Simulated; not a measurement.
# A two-dimensional sheet of Sc₂C: a line through an energy map

Aim: follow the energy of a two-dimensional sheet of Sc₂C (3 atoms in the cell) along one coordinate, lattice constant a of the sheet (both vectors scaled alike), with the other held at thickness: height of Sc3 above Sc1, all heights scaled alike = 2.522 Å.

Method: DFT PBE+D3(BJ), scalar-relativistic, plane waves, PAW.

21 further runs of the same task are left out: 21 set aside as unsound or not needed.

## Step 1: Starting point

The structure is trigonal, space group P-3m1 (No. 164). The conventional cell has a = 3.153 Å, b = 3.153 Å, c = 30.923 Å, α = 90.00°, β = 90.00°, γ = 120.00°. Around Sc (site symmetry 3m) lie 3 C at 2.21 Å. C (site symmetry -3m) is surrounded by 6 Sc at 2.21 Å.

Coordinates:

```xyz
3
Lattice="3.1530 0.0000 0.0000 -1.5765 2.7306 0.0000 0.0000 0.0000 30.9232" Properties=species:S:1:pos:R:3 pbc="T T T"
Sc    0.0000    1.8204   14.2006
C     0.0000    0.0000   15.4616
Sc    1.5765    0.9102   16.7226
```

This is the geometry of the first run shown, built on a cell relaxed beforehand with the same method.

## Step 2: The scan

Atoms count from 1 in the order of the input.

The lattice constant and the thickness of a sheet are varied, nothing relaxed.

The axes are (1) lattice constant a of the sheet (both vectors scaled alike): 7 values from 3.153 to 3.416 Å; (2) thickness: height of Sc3 above Sc1, all heights scaled alike: 7 values from 2.311 to 2.565 Å.

Nothing else is relaxed. Points are written as (first, second).

## Step 3: Point (3.153 Å, 2.522 Å)

The sheet is isolated along c: the input cuts the Coulomb interaction between periodic copies.

Input file input.yaml:

```yaml
crystal:
  lattice:
    - [3.153, 0.0, 0.0]
    - [-1.5765, 2.7305780981, 0.0]
    - [0.0, 0.0, 30.9232404882]
  atoms:
    - { symbol: Sc, position: [0.3333333333, 0.6666666667, 0.4592216087] }
    - { symbol: C, position: [0.0, 0.0, 0.5] }
    - { symbol: Sc, position: [0.6666666667, 0.3333333333, 0.5407783913] }
  periodic: [true, true, false]
basis:
  ecutwfc: 420
kpoints:
  mp_grid: { grid: [15, 15, 1] }
hamiltonian:
  xc: pbe
  dispersion: d3bj
scf:
  occupations: { method: gaussian, width: 0.1 }
output:
  forces: true
  stress: true
  eigenvalues: true
  write_density: true
  write_potential: true
  elf: true
  volumetric_format: npy
```

Launch:

```console
$ dft run input.yaml --threads 1 --pin off --max-ram 3072MiB --backend cpu --events-out ev --progress --plain --runs-dir out
```

The log of the run, cut to the lines that bear on the results:

```text
Warning: RAYON_NUM_THREADS=1 ignored (pool sized by the plan → 1); use --threads N
[...]
Pseudopotentials: kind: paw
Pseudopotential: Sc, paw, valence charge 11, recommended cutoff 420 eV (normal), Sc.paw
Pseudopotential: C, paw, valence charge 4, recommended cutoff 420 eV (normal), C.paw
Functional definition: PBE
[...]
Crystal: 3 atoms, lattice volume = 266.234 Å³
Basis set: ecut = 420 eV, 5143 PW (Γ), exchange–correlation on 48×48×432 points (8 copies of the dense FFT grid, shifted against one another)
Bands: 17, of which v1, the nominal top of the filled ones, is band 13 counted from 1 (12 counted from 0)
Symmetry: 12 space group operations
Space group: P-3m1 (ITA 164), of the structure as read, at distance tolerance 6.4e-5 Å
k-points: 27 of 225
[...]
SCF iter   1: F=—  HF=-4523.238952 eV  |F-HF|=—  |Δ(HF+E_count)|=         —  Δρ=2.30e-3  dr2=2.51e-2  ethr=1.77e-3  ⟨swp⟩=8.5  Hψ=3031  notcnv=0
[...]
SCF iter   7: F=-4523.239647 eV  HF=-4523.239647 eV  |F-HF|=8.89e-8  |Δ(HF+E_count)|=   6.00e-7  Δρ=4.15e-6  dr2=8.93e-8  ethr=3.85e-10  ⟨swp⟩=15.5  Hψ=5149  notcnv=0
[...]
WARN: The input density's exchange-correlation potential varies sharply where the density is thin. Do not read a vacuum level from v_tot or v_xc, or from such a field of the output density. On a cell that repeats whose density bears no net charge and no dipole along the vacuum's axis use [...]
SCF converged after 7 iterations
Free energy (F): -4523.239647 eV
[...]
E sigma→0 (E₀):  -4523.232864 eV
Entropy (-TS):   -0.013565 eV (-4.522 meV/atom)
Fermi energy:    -4.196602 eV
[...]
--- Forces (eV/Å), atoms counted from 1 ---
  atom   1  Sc    -0.00000000     0.00000000     0.03128667
  atom   2  C      0.00000000     0.00000000     0.00000000
  atom   3  Sc     0.00000000    -0.00000000    -0.03128667
[...]
--- 2D stress c σ (N/m, compression-positive) ---
        5.543339       0.000000       0.000000
        0.000000       5.543339       0.000000
        0.000000       0.000000       0.000000
  P = ½ c Tr σ = 5.5433 N/m
--- Band table (eV; the first three rows and the last of 27) ---
  k-point 0: bands = ["-53.1591", "-53.0989", "-32.0741", "-31.6907", "-31.5838", "-31.5838", "-31.5481", "-31.5481", "-14.5026", "-8.7217", "-5.4890", "-5.4890", "-5.4013", "-4.5806", "-3.1310", "-2.3197", "-2.3197"]
[...]
```

Wall time 3.9 s (1 thread of AMD EPYC 9R45 (Zen 5), shared host); peak memory 0.54 GiB.

This gives work function 4.20 eV.

Density in a lattice plane of the grid's cell (edges 3.15 and 30.92 Å, at 0.000 of the third edge), which holds C.

Ten even steps from '0' (0.00 e/Å³) to '9' (1.68 e/Å³):
```
000000
000000
000000
000000
000000
000000
000000
000000
001210
972127
001210
000000
000000
000000
000000
000000
000000
000000
000000
000000
```
Columns run along the first of these edges and rows up along the second, over one cell in 6 and 20 even steps from the bottom left corner. Atoms in the plane (fractional): C at (0.00, 0.50).

ELF in the same plane.

Ten even steps from '0' (0.00) to '9' (0.71):
```
000000
000000
000000
000000
000000
000000
111111
987678
731413
099299
731413
987678
111111
000000
000000
000000
000000
000000
000000
000000
```
Columns run along the first of these edges and rows up along the second, over one cell in 6 and 20 even steps from the bottom left corner. Atoms in the plane (fractional): C at (0.00, 0.50).

Both are smooth fields of the valence electrons: close to the nuclei they are not physical.

The highest ELF values outside the cores: 0.82 in the shell around C, 0.7 Å from C; 0.70 outside the outer layer, 2.4 Å from Sc.

## Step 4: Point (3.197 Å, 2.522 Å)

Changes to input.yaml since step 3:

```diff
@@ -2,4 +2,4 @@
   lattice:
-    - [3.153, 0.0, 0.0]
-    - [-1.5765, 2.7305780981, 0.0]
+    - [3.197, 0.0, 0.0]
+    - [-1.5985, 2.7686832159, 0.0]
     - [0.0, 0.0, 30.9232404882]
@@ -23,5 +23 @@
   eigenvalues: true
-  write_density: true
-  write_potential: true
-  elf: true
-  volumetric_format: npy
```

Launch:

```console
$ dft run input.yaml --threads 1 --pin off --max-ram 3072MiB --backend cpu --events-out ev --progress --plain --runs-dir out
```

The log of the run, cut to the lines that bear on the results:

```text
[...]
SCF converged after 8 iterations
Free energy (F): -4523.304409 eV
[...]
E sigma→0 (E₀):  -4523.297295 eV
Entropy (-TS):   -0.014228 eV (-4.743 meV/atom)
Fermi energy:    -4.172044 eV
[...]
--- Forces (eV/Å), atoms counted from 1 ---
  atom   1  Sc    -0.00000000     0.00000000     0.23971153
  atom   2  C      0.00000000     0.00000000     0.00000000
  atom   3  Sc    -0.00000000    -0.00000000    -0.23971153
[...]
--- 2D stress c σ (N/m, compression-positive) ---
        3.080450       0.000000       0.000000
        0.000000       3.080450       0.000000
        0.000000       0.000000       0.000000
  P = ½ c Tr σ = 3.0804 N/m
--- Band table (eV; the first three rows and the last of 27) ---
  k-point 0: bands = ["-53.2436", "-53.1877", "-32.1388", "-31.7843", "-31.6872", "-31.6872", "-31.6516", "-31.6516", "-14.4424", "-8.6357", "-5.5073", "-5.5073", "-5.3630", "-4.5354", "-3.0708", "-2.3676", "-2.3676"]
[...]
```

Run time: 3.1 s. Hardware: 1 thread of AMD EPYC 9R45 (Zen 5), shared host; peak memory 0.56 GiB.

Read from this run: work function 4.17 eV.

## Step 5: Grid point (3.240 Å, 2.522 Å)

Changes to input.yaml since step 4:

```diff
@@ -2,4 +2,4 @@
   lattice:
-    - [3.197, 0.0, 0.0]
-    - [-1.5985, 2.7686832159, 0.0]
+    - [3.24, 0.0, 0.0]
+    - [-1.62, 2.8059223082, 0.0]
     - [0.0, 0.0, 30.9232404882]
@@ -23 +23,5 @@
   eigenvalues: true
+  write_density: true
+  write_potential: true
+  elf: true
+  volumetric_format: npy
```

Launch:

```console
$ dft run input.yaml --threads 1 --pin off --max-ram 3072MiB --backend cpu --events-out ev --progress --plain --runs-dir out
```

The log of the run, cut to the lines that bear on the results:

```text
Warning: RAYON_NUM_THREADS=1 ignored (pool sized by the plan → 1); use --threads N
[...]
Pseudopotentials: kind: paw
Pseudopotential: Sc, paw, valence charge 11, recommended cutoff 420 eV (normal), Sc.paw
Pseudopotential: C, paw, valence charge 4, recommended cutoff 420 eV (normal), C.paw
Functional definition: PBE
[...]
Crystal: 3 atoms, lattice volume = 281.129 Å³
Basis set: ecut = 420 eV, 5599 PW (Γ), exchange–correlation on 48×48×432 points (8 copies of the dense FFT grid, shifted against one another)
Bands: 17, of which v1, the nominal top of the filled ones, is band 13 counted from 1 (12 counted from 0)
Symmetry: 12 space group operations
Space group: P-3m1 (ITA 164), of the structure as read, at distance tolerance 6.6e-5 Å
k-points: 27 of 225
[...]
SCF iter   1: F=—  HF=-4523.335381 eV  |F-HF|=—  |Δ(HF+E_count)|=         —  Δρ=2.39e-3  dr2=3.26e-2  ethr=1.77e-3  ⟨swp⟩=8.5  Hψ=2972  notcnv=0
[...]
SCF iter   7: F=-4523.333932 eV  HF=-4523.333932 eV  |F-HF|=6.77e-8  |Δ(HF+E_count)|=   6.15e-7  Δρ=3.98e-6  dr2=9.50e-8  ethr=3.85e-10  ⟨swp⟩=15.3  Hψ=4821  notcnv=0
[...]
WARN: The output density's exchange-correlation potential varies sharply where the density is thin. Do not read a vacuum level from v_tot or v_xc, or from such a field of the output density. On a cell that repeats whose density bears no net charge and no dipole along the vacuum's axis use [...]
SCF converged after 7 iterations
Free energy (F): -4523.333932 eV
[...]
E sigma→0 (E₀):  -4523.326468 eV
Entropy (-TS):   -0.014927 eV (-4.976 meV/atom)
Fermi energy:    -4.144666 eV
[...]
--- Forces (eV/Å), atoms counted from 1 ---
  atom   1  Sc     0.00000000     0.00000000     0.43097093
  atom   2  C      0.00000000    -0.00000000     0.00000000
  atom   3  Sc    -0.00000000    -0.00000000    -0.43097093
[...]
--- 2D stress c σ (N/m, compression-positive) ---
        0.907278       0.000000       0.000000
        0.000000       0.907278       0.000000
        0.000000       0.000000       0.000000
  P = ½ c Tr σ = 0.9073 N/m
--- Band table (eV; the first three rows and the last of 27) ---
  k-point 0: bands = ["-53.3235", "-53.2715", "-32.2010", "-31.8724", "-31.7819", "-31.7819", "-31.7466", "-31.7466", "-14.3779", "-8.5461", "-5.5188", "-5.5188", "-5.3225", "-4.4897", "-3.0146", "-2.4117", "-2.4117"]
[...]
```

It took 4.3 s on 1 thread of AMD EPYC 9R45 (Zen 5), shared host; peak memory 0.55 GiB.

Read from this run: work function 4.14 eV.

Density in a lattice plane of the grid's cell (edges 3.24 and 30.92 Å, at 0.000 of the third edge), which holds C.

Ten even steps from '0' (0.00 e/Å³) to '9' (1.66 e/Å³):
```
000000
000000
000000
000000
000000
000000
000000
000000
001210
972127
001210
000000
000000
000000
000000
000000
000000
000000
000000
000000
```
Columns run along the first of these edges and rows up along the second, over one cell in 6 and 20 even steps from the bottom left corner. Atoms in the plane (fractional): C at (0.00, 0.50).

ELF in the same plane.

Values, 12 rows by 6 columns:
```
0.00 0.00 0.00 0.00 0.00 0.00
0.00 0.00 0.00 0.00 0.00 0.00
0.00 0.00 0.00 0.00 0.00 0.00
0.04 0.04 0.04 0.04 0.04 0.04
0.66 0.51 0.23 0.14 0.23 0.51
0.03 0.73 0.63 0.18 0.63 0.73
0.66 0.51 0.23 0.14 0.23 0.51
0.04 0.04 0.04 0.04 0.04 0.04
0.00 0.00 0.00 0.00 0.00 0.00
0.00 0.00 0.00 0.00 0.00 0.00
0.00 0.00 0.00 0.00 0.00 0.00
0.00 0.00 0.00 0.00 0.00 0.00
```
Columns run along the first of these edges and rows up along the second, over one cell in 6 and 12 even steps from the bottom left corner. Atoms in the plane (fractional): C at (0.00, 0.50).

Both are smooth fields of the valence electrons: close to the nuclei they are not physical.

Outside the cores ELF peaks at 0.82 in the shell around C, 0.8 Å from C; 0.69 outside the outer layer, 2.4 Å from Sc.

(Continued in part 2 of 2.)
